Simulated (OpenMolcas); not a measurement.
# Ni⁴⁺ among point charges: CASSCF and CASPT2 levels and susceptibility

Aim: the splitting of the states of Ni⁴⁺ in the field of 6 point charges, its lowest levels with spin-orbit coupling and its magnetic susceptibility.

The numbers are computed with OpenMolcas 26.06 (state-averaged CASSCF and CASPT2, spin-orbit coupling by RASSI with atomic mean-field integrals), except any that are marked as measured or tabulated.

## (1) What is computed

```
Species                           : Ni⁴⁺ (nickel, Z = 28, 24 electrons)
Basis                             : ANO-RCC-VDZP [5s4p2d1f], 34 functions
Scalar Hamiltonian                : DKH2, point nucleus
Inactive shells                   : 1s 2s 2p 3s 3p
Active space                      : 6 electrons in 5 orbitals (3d)
Some configurations of this space : 3d6
Orbitals                          : optimised for each spin and parity, averaged over all roots
```

The outer shells:

3d6
```
3d [↑↓][↑ ][↑ ][↑ ][↑ ]
```

The ion sits among 6 point charges of -1.43 e arranged as a trigonal antiprism (D3d), 1.99 Å from the ion, with a polar angle of 50.9° against the regular 54.74°.

Each step is its own input file, run in one work folder so that later steps find the files of earlier ones. Labels, J, g values, rates, χT and fits are worked out afterwards by a script from the matrices that RASSI stores. The input lists half of the charges; inversion (Group=XYZ) makes the rest.

## (2) Basis and integrals

Input file a.inp:

```
&GATEWAY
Coord
1

Ni 0.0 0.0 0.0
Basis=ANO-RCC-VDZP
Group=XYZ
NoMove
AngMom=0.0 0.0 0.0
AMFI
XField
3 Angstrom 0
0.000000 1.544423 1.254934 -1.430000
1.337509 -0.772211 1.254934 -1.430000
1.337509 0.772211 -1.254934 -1.430000
&SEWARD
```

Log:

```text
Basis set label: NI.ANO-RCC...5S4P2D1F.

      Electronic valence basis set:
      ------------------
      Associated Effective Charge  28.000000 au
      Associated Actual Charge     28.000000 au
      Nuclear Model: Point charge

      Shell  nPrim  nBasis  Cartesian Spherical Contaminant
         s      21       5        X
         p      15       4        X
         d      10       2                 X
         f       6       1                 X
                  Relativistic Douglas-Kroll-Hess integrals:
                    - DKH order of Hamiltonian: 2
                    - DKH order of Properties : 0
                  Atomic mean-field integrals
```

## (3) Reference wave functions, quintets of even parity, 5 roots

Input file a.inp:

```
&RASSCF
FileOrb=start.orb
Symmetry=1
Spin=5
nActEl=6 0 0
Inactive=3 6
Ras2=5 0
CIRoot=5 5 1
SDav=5
CIMx=300
Iter=120 100
PrWF=0.3
OrbListing=Nothing
MaxOrb=0
>>> COPY $Project.JobIph JOB001
```

start.orb holds the contracted functions of the basis, ordered by shell, or the orbitals of the step before.

Log, cut to the lines that bear on the results:

```text
[...]
      Number of active orbitals                  5
[...]
      Spin quantum number                      2.0
[...]
      Active orbitals                            5   0
[...]
      Number of CSFs                             5
      Number of root(s) required                 5
[...]
      Convergence after  8 iterations
[...]
      Natural orbitals and occupation numbers for root  1
      sym 1:   2.000000   1.000000   1.000000   1.000000   1.000000
      Natural orbitals and occupation numbers for root  2
      sym 1:   2.000000   1.000000   1.000000   1.000000   1.000000
      Natural orbitals and occupation numbers for root  3
      sym 1:   1.000000   2.000000   1.000000   1.000000   1.000000
::    RASSCF root number  1 Total energy:  -1524.13464767
::    RASSCF root number  2 Total energy:  -1524.13464766
::    RASSCF root number  3 Total energy:  -1524.12772518
::    RASSCF root number  4 Total energy:  -1524.12300487
::    RASSCF root number  5 Total energy:  -1524.12300484
```

## (4) Reference wave functions, triplets of even parity, 45 roots

Input file a.inp:

```
&RASSCF
FileOrb=start.orb
Symmetry=1
Spin=3
nActEl=6 0 0
Inactive=3 6
Ras2=5 0
CIRoot=45 45 1
SDav=45
CIMx=300
Iter=120 100
PrWF=0.3
OrbListing=Nothing
MaxOrb=0
>>> COPY $Project.JobIph JOB002
```

Log, cut to the lines that bear on the results:

```text
[...]
      Number of active orbitals                  5
[...]
      Spin quantum number                      1.0
[...]
      Active orbitals                            5   0
[...]
      Number of CSFs                            45
      Number of root(s) required                45
[...]
      Convergence after  7 iterations
[...]
      Natural orbitals and occupation numbers for root  1
      sym 1:   1.457037   0.826109   0.826104   1.457034   1.433716
      Natural orbitals and occupation numbers for root  2
      sym 1:   1.527172   0.675060   0.915193   1.299878   1.582697
      Natural orbitals and occupation numbers for root  3
      sym 1:   1.549924   0.916073   0.673981   1.561510   1.298512
::    RASSCF root number  1 Total energy:  -1524.00149131
::    RASSCF root number  2 Total energy:  -1524.00125108
::    RASSCF root number  3 Total energy:  -1524.00125108
[...]
::    RASSCF root number 27 Total energy:  -1523.95859442
::    RASSCF root number 28 Total energy:  -1523.95859442
::    RASSCF root number 29 Total energy:  -1523.95839868
::    RASSCF root number 30 Total energy:  -1523.95753825
```

## (5) CASSCF: singlets of even parity, 50 roots

Input file a.inp:

```
&RASSCF
FileOrb=start.orb
Symmetry=1
Spin=1
nActEl=6 0 0
Inactive=3 6
Ras2=5 0
CIRoot=50 50 1
SDav=50
CIMx=300
Iter=120 100
PrWF=0.3
OrbListing=Nothing
MaxOrb=0
>>> COPY $Project.JobIph JOB003
```

Log, cut to the lines that bear on the results:

```text
[...]
      Number of active orbitals                  5
[...]
      Spin quantum number                      0.0
[...]
      Active orbitals                            5   0
[...]
      Number of CSFs                            50
      Number of root(s) required                50
[...]
      Convergence after  7 iterations
[...]
      Natural orbitals and occupation numbers for root  1
      sym 1:   0.408748   0.408748   1.675910   1.753297   1.753296
      Natural orbitals and occupation numbers for root  2
      sym 1:   0.854449   0.542584   1.153905   1.620495   1.828566
      Natural orbitals and occupation numbers for root  3
      sym 1:   0.539557   0.857977   1.844644   1.594419   1.163403
::    RASSCF root number  1 Total energy:  -1523.94016237
::    RASSCF root number  2 Total energy:  -1523.93788058
::    RASSCF root number  3 Total energy:  -1523.93788058
[...]
::    RASSCF root number 27 Total energy:  -1523.86358985
::    RASSCF root number 28 Total energy:  -1523.86358984
::    RASSCF root number 29 Total energy:  -1523.83173431
::    RASSCF root number 30 Total energy:  -1523.83021921
```

## (6) State interaction with spin-orbit coupling

Input file a.inp:

```
&RASSI
NrOfJobIphs=3 5 45 50
1 2 3 4 5
1 2 3 4 5 6 7 8 9 10 11 12 13 14 15 16 17 18 19 20 21 22 23 24 25 26 27
28 29 30 31 32 33 34 35 36 37 38 39 40 41 42 43 44 45
1 2 3 4 5 6 7 8 9 10 11 12 13 14 15 16 17 18 19 20 21 22 23 24 25 26 27
28 29 30 31 32 33 34 35 36 37 38 39 40 41 42 43 44 45 46 47 48 49 50
IphNames
JOB001
JOB002
JOB003
EJob
SpinOrbit
DIPRint=1.0
SOCoupling=1000.0
Subsets=2
Property=9
'ANGMOM' 1 'ANGMOM' 2 'ANGMOM' 3 'MLTPL  1' 1 'MLTPL  1' 2 'MLTPL  1' 3
'AMFI' 1 'AMFI' 2 'AMFI' 3
SOProperty=3
'ANGMOM' 1 'ANGMOM' 2 'ANGMOM' 3
```

Log:

```text
SPIN-FREE ENERGIES:
  (Shifted by EMIN (a.u.) =      -1524.1346476693)

 SF State       Relative EMIN(au)   Rel lowest level(eV)    D:o, cm**(-1)      L_eff

     1             0.0000000000        0.0000000000              0.0000         2.0
     2             0.0000000082        0.0000002226              0.0018         2.0
     3             0.0069224848        0.1883704083           1519.3098         2.0
     4             0.0116428011        0.3168167580           2555.2995         2.0
     5             0.0116428249        0.3168174049           2555.3047         2.0
     6             0.1331563605        3.6233691568          29224.4431         4.9
     7             0.1333965849        3.6299059947          29277.1663         4.9
     8             0.1333965880        3.6299060809          29277.1670         4.9
     9             0.1351465135        3.6775239794          29661.2312         5.0
    10             0.1354837710        3.6867012220          29735.2507         5.0
    11             0.1354837724        3.6867012604          29735.2510         5.0
    12             0.1388895599        3.7793774604          30482.7350         4.8
    13             0.1397746725        3.8034626005          30676.9947         4.9
    14             0.1397746735        3.8034626281          30676.9949         4.9
    15             0.1418641081        3.8603190390          31135.5728         4.9
    16             0.1418641087        3.8603190571          31135.5730         4.9
    17             0.1515964293        4.1251489905          33271.5704         2.1
    18             0.1515964337        4.1251491107          33271.5714         2.1
    19             0.1519469928        4.1346883094          33348.5102         1.7
    20             0.1577861498        4.2935798655          34630.0571         3.1
    21             0.1581040812        4.3022312215          34699.8349         3.1
    22             0.1581040830        4.3022312701          34699.8353         3.1
    23             0.1594574761        4.3390589725          34996.8708         3.0
    24             0.1603700363        4.3638909999          35197.1546         2.9
    25             0.1603700388        4.3638910678          35197.1551         2.9
    26             0.1607624489        4.3745690896          35283.2792         3.1
    27             0.1694591297        4.6112178311          37191.9800         4.0
    28             0.1694591306        4.6112178560          37191.9802         4.0
    29             0.1699515923        4.6246184220          37300.0631         4.0
    30             0.1736227553        4.7245158554          38105.7902         4.0
    31             0.1736227587        4.7245159481          38105.7910         4.0
    32             0.1760532468        4.7906528988          38639.2214         3.9
    33             0.1760532468        4.7906528988          38639.2214         3.9
    34             0.1762489893        4.7959793241          38682.1820         3.9
    35             0.1771094144        4.8193926836          38871.0234         4.0
    51             0.1944853006        5.2922146340          42684.5897         5.7
    52             0.1967670911        5.3543053152          43185.3848         5.9
    53             0.1967670911        5.3543053152          43185.3848         5.9
    54             0.2000344784        5.4432154534          43902.4934         5.7
    55             0.2001685428        5.4468635321          43931.9171         6.0
Eigenvalues of complex Hamiltonian:
   -----------------------------------
  (Shifted by EMIN (a.u.) =      -1524.1346476693)

 SO State       Relative EMIN(au)   Rel lowest level(eV)    D:o, cm**(-1)     J-value

     1            -0.0039645561        0.0000000000              0.0000         1.6
     2            -0.0039645561        0.0000000001              0.0000         1.6
     3            -0.0025576012        0.0382851942            308.7909         2.6
     4            -0.0024236439        0.0419303575            338.1911         2.5
     5            -0.0010113708        0.0803602666            648.1493         2.9
     6            -0.0010113627        0.0803604881            648.1510         2.9
     7             0.0004948232        0.1213458928            978.7206         2.9
     8             0.0004948266        0.1213459866            978.7214         2.9
     9             0.0019804675        0.1617723326           1304.7819         2.6
    10             0.0022809591        0.1699491259           1370.7321         2.0
    11             0.0048907258        0.2409644956           1943.5097         3.3
    12             0.0050225123        0.2445505905           1972.4335         3.3
    13             0.0050225125        0.2445505959           1972.4336         3.3
    14             0.0059242282        0.2690875309           2170.3373         2.7
    15             0.0059242285        0.2690875375           2170.3374         2.7
    16             0.0105205516        0.3941598602           3179.1137         1.9
    17             0.0105755496        0.3956564323           3191.1843         1.9
    18             0.0120502049        0.4357838476           3514.8338         1.8
    19             0.0120502080        0.4357839311           3514.8344         1.8
    20             0.0124181639        0.4457965220           3595.5914         2.2
    21             0.0124181756        0.4457968417           3595.5940         2.2
    22             0.0125868908        0.4503878155           3632.6227         2.3
    23             0.0141197475        0.4920989703           3969.0459         1.2
    24             0.0141197530        0.4920991196           3969.0471         1.2
    25             0.0143915474        0.4994950234           4028.6991         1.1
    26             0.1311559903        3.6768173782          29655.5321         4.7
    27             0.1311559953        3.6768175135          29655.5332         4.7
    28             0.1313530877        3.6821806731          29698.7900         4.4
    29             0.1313530915        3.6821807758          29698.7908         4.4
    30             0.1314749903        3.6854978107          29725.5445         5.3
    31             0.1330095540        3.7272554172          30062.3423         4.9
    32             0.1332720289        3.7343977222          30119.9489         4.0
    33             0.1332720306        3.7343977674          30119.9493         4.0
    34             0.1336491218        3.7446589434          30202.7112         3.4
    35             0.1337032162        3.7461309255          30214.5836         4.5
    36             0.1340898483        3.7566517225          30299.4395         4.6
    37             0.1342515540        3.7610519579          30334.9298         4.9
    38             0.1342515543        3.7610519651          30334.9299         4.9
    39             0.1353697326        3.7914791470          30580.3416         4.2
    40             0.1353697343        3.7914791934          30580.3420         4.2
    41             0.1354050793        3.7924409799          30588.0994         3.3
Weights of the five most important spin-orbit-free states for each spin-orbit state.

 SO State  Total energy (au)           Spin-free states, spin, and weights
 -------------------------------------------------------------------------------------------------------
    1        -0.003965       2 2.0  0.4925    1 2.0  0.4923    4 2.0  0.0051    5 2.0  0.0050    3 2.0  0.0028
    2        -0.003965       1 2.0  0.4925    2 2.0  0.4923    5 2.0  0.0051    4 2.0  0.0050    3 2.0  0.0028
    3        -0.002558       1 2.0  0.4760    2 2.0  0.4760    3 2.0  0.0154    4 2.0  0.0152    5 2.0  0.0152
    4        -0.002424       1 2.0  0.4807    2 2.0  0.4807    4 2.0  0.0183    5 2.0  0.0183   20 1.0  0.0010
    5        -0.001011       1 2.0  0.9146    5 2.0  0.0266    4 2.0  0.0265    3 2.0  0.0238    2 2.0  0.0066
    6        -0.001011       2 2.0  0.9146    4 2.0  0.0266    5 2.0  0.0265    3 2.0  0.0238    1 2.0  0.0066
    7         0.000495       2 2.0  0.4474    1 2.0  0.4326    4 2.0  0.0665    3 2.0  0.0470    5 2.0  0.0045
    8         0.000495       1 2.0  0.4474    2 2.0  0.4326    5 2.0  0.0665    3 2.0  0.0470    4 2.0  0.0045
    9         0.001980       2 2.0  0.4036    1 2.0  0.4036    3 2.0  0.0793    4 2.0  0.0555    5 2.0  0.0555
   10         0.002281       2 2.0  0.4670    1 2.0  0.4670    4 2.0  0.0319    5 2.0  0.0319   18 1.0  0.0008
   11         0.004891       3 2.0  0.6941    4 2.0  0.0784    5 2.0  0.0784    2 2.0  0.0735    1 2.0  0.0735
   12         0.005023       3 2.0  0.7604    4 2.0  0.1351    2 2.0  0.0466    5 2.0  0.0345    1 2.0  0.0214
```

Time for these steps: 19 s (1 thread, shared host).

Spin-free states, with their symmetry labels:

```csv
state,degeneracy,E (cm-1),free-ion L (%)
5E,2,0,D (100)
5A1,1,1519,D (100)
5E,2,2555,D (100)
3A2,1,29224,H (96)
3E,2,29277,H (93)
3A1,1,29661,H (97)
3E,2,29735,H (97)
3A2,1,30483,H (90)
3E,2,30677,H (95)
3E,2,31136,H (94)
3E,2,33272,P (71)
3A2,1,33349,P (81)
3A1,1,34630,F (96)
3E,2,34700,F (90)
3A2,1,34997,F (79)
3E,2,35197,F (70)
3A2,1,35283,F (97)
3E,2,37192,G (94)
3A1,1,37300,G (98)
3E,2,38106,G (98)
3E,2,38639,G (92)
3A2,1,38682,G (95)
3A1,1,38871,G (99)
1A1,1,42685,I (82)
```

With spin-orbit coupling:

| E (cm-1) | Degeneracy | Label | 2S+1 | g |
| --- | --- | --- | --- | --- |
| 0.0 | 2 | E | 5 | 0.00 0.00 11.69 |
| 308.8 | 1 | A1 | 5 |  |
| 338.2 | 1 | A2 | 5 |  |
| 648.2 | 2 | E | 5 | 0.00 0.00 3.45 |
| 978.7 | 2 | E | 5 | 0.00 0.00 0.77 |
| 1305 | 1 | A1 | 5 |  |
| 1371 | 1 | A2 | 5 |  |
| 1944 | 1 | A1 | 5 |  |
| 1972 | 2 | E | 5 | 0.00 0.00 3.27 |
| 2170 | 2 | E | 5 | 0.00 0.00 6.99 |
| 3179 | 1 | A2 | 5 |  |
| 3191 | 1 | A1 | 5 |  |
| 3515 | 2 | E | 5 | 0.00 0.00 5.27 |
| 3596 | 2 | E | 5 | 0.00 0.00 2.75 |
| 3633 | 1 | A2 | 5 |  |
| 3969 | 2 | E | 5 | 0.00 0.00 4.76 |
| 4029 | 1 | A1 | 5 |  |
| 29656 | 2 | E | 3 | 0.00 0.00 0.01 |
| 29699 | 2 | E | 3 | 0.00 0.00 2.26 |
| 29726 | 1 | A1 | 3 |  |
| 30062 | 1 | A2 | 3 |  |
| 30120 | 2 | E | 3 | 0.00 0.00 5.96 |
| 30203 | 1 | A1 | 3 |  |
| 30215 | 1 | A2 | 3 |  |

The table of states holds 24 of 67 computed; the rest, higher up, is left out. Principal g values are given for doublets only; a zero marks a field direction without first-order Zeeman splitting.

Powder χT (cm³ K/mol): 4.29 at 2 K, 4.30 at 5 K, 4.33 at 10 K, 4.38 at 20 K, 4.53 at 50 K, 4.76 at 100 K, 4.92 at 150 K, 5.00 at 200 K, 5.04 at 250 K, 5.05 at 300 K.

(Continued in part 2 of 2.)

Time and hardware: of two timed runs behind this, the shorter took 4.8 s of wall time and the longer 19 s, on one thread (processor not recorded).
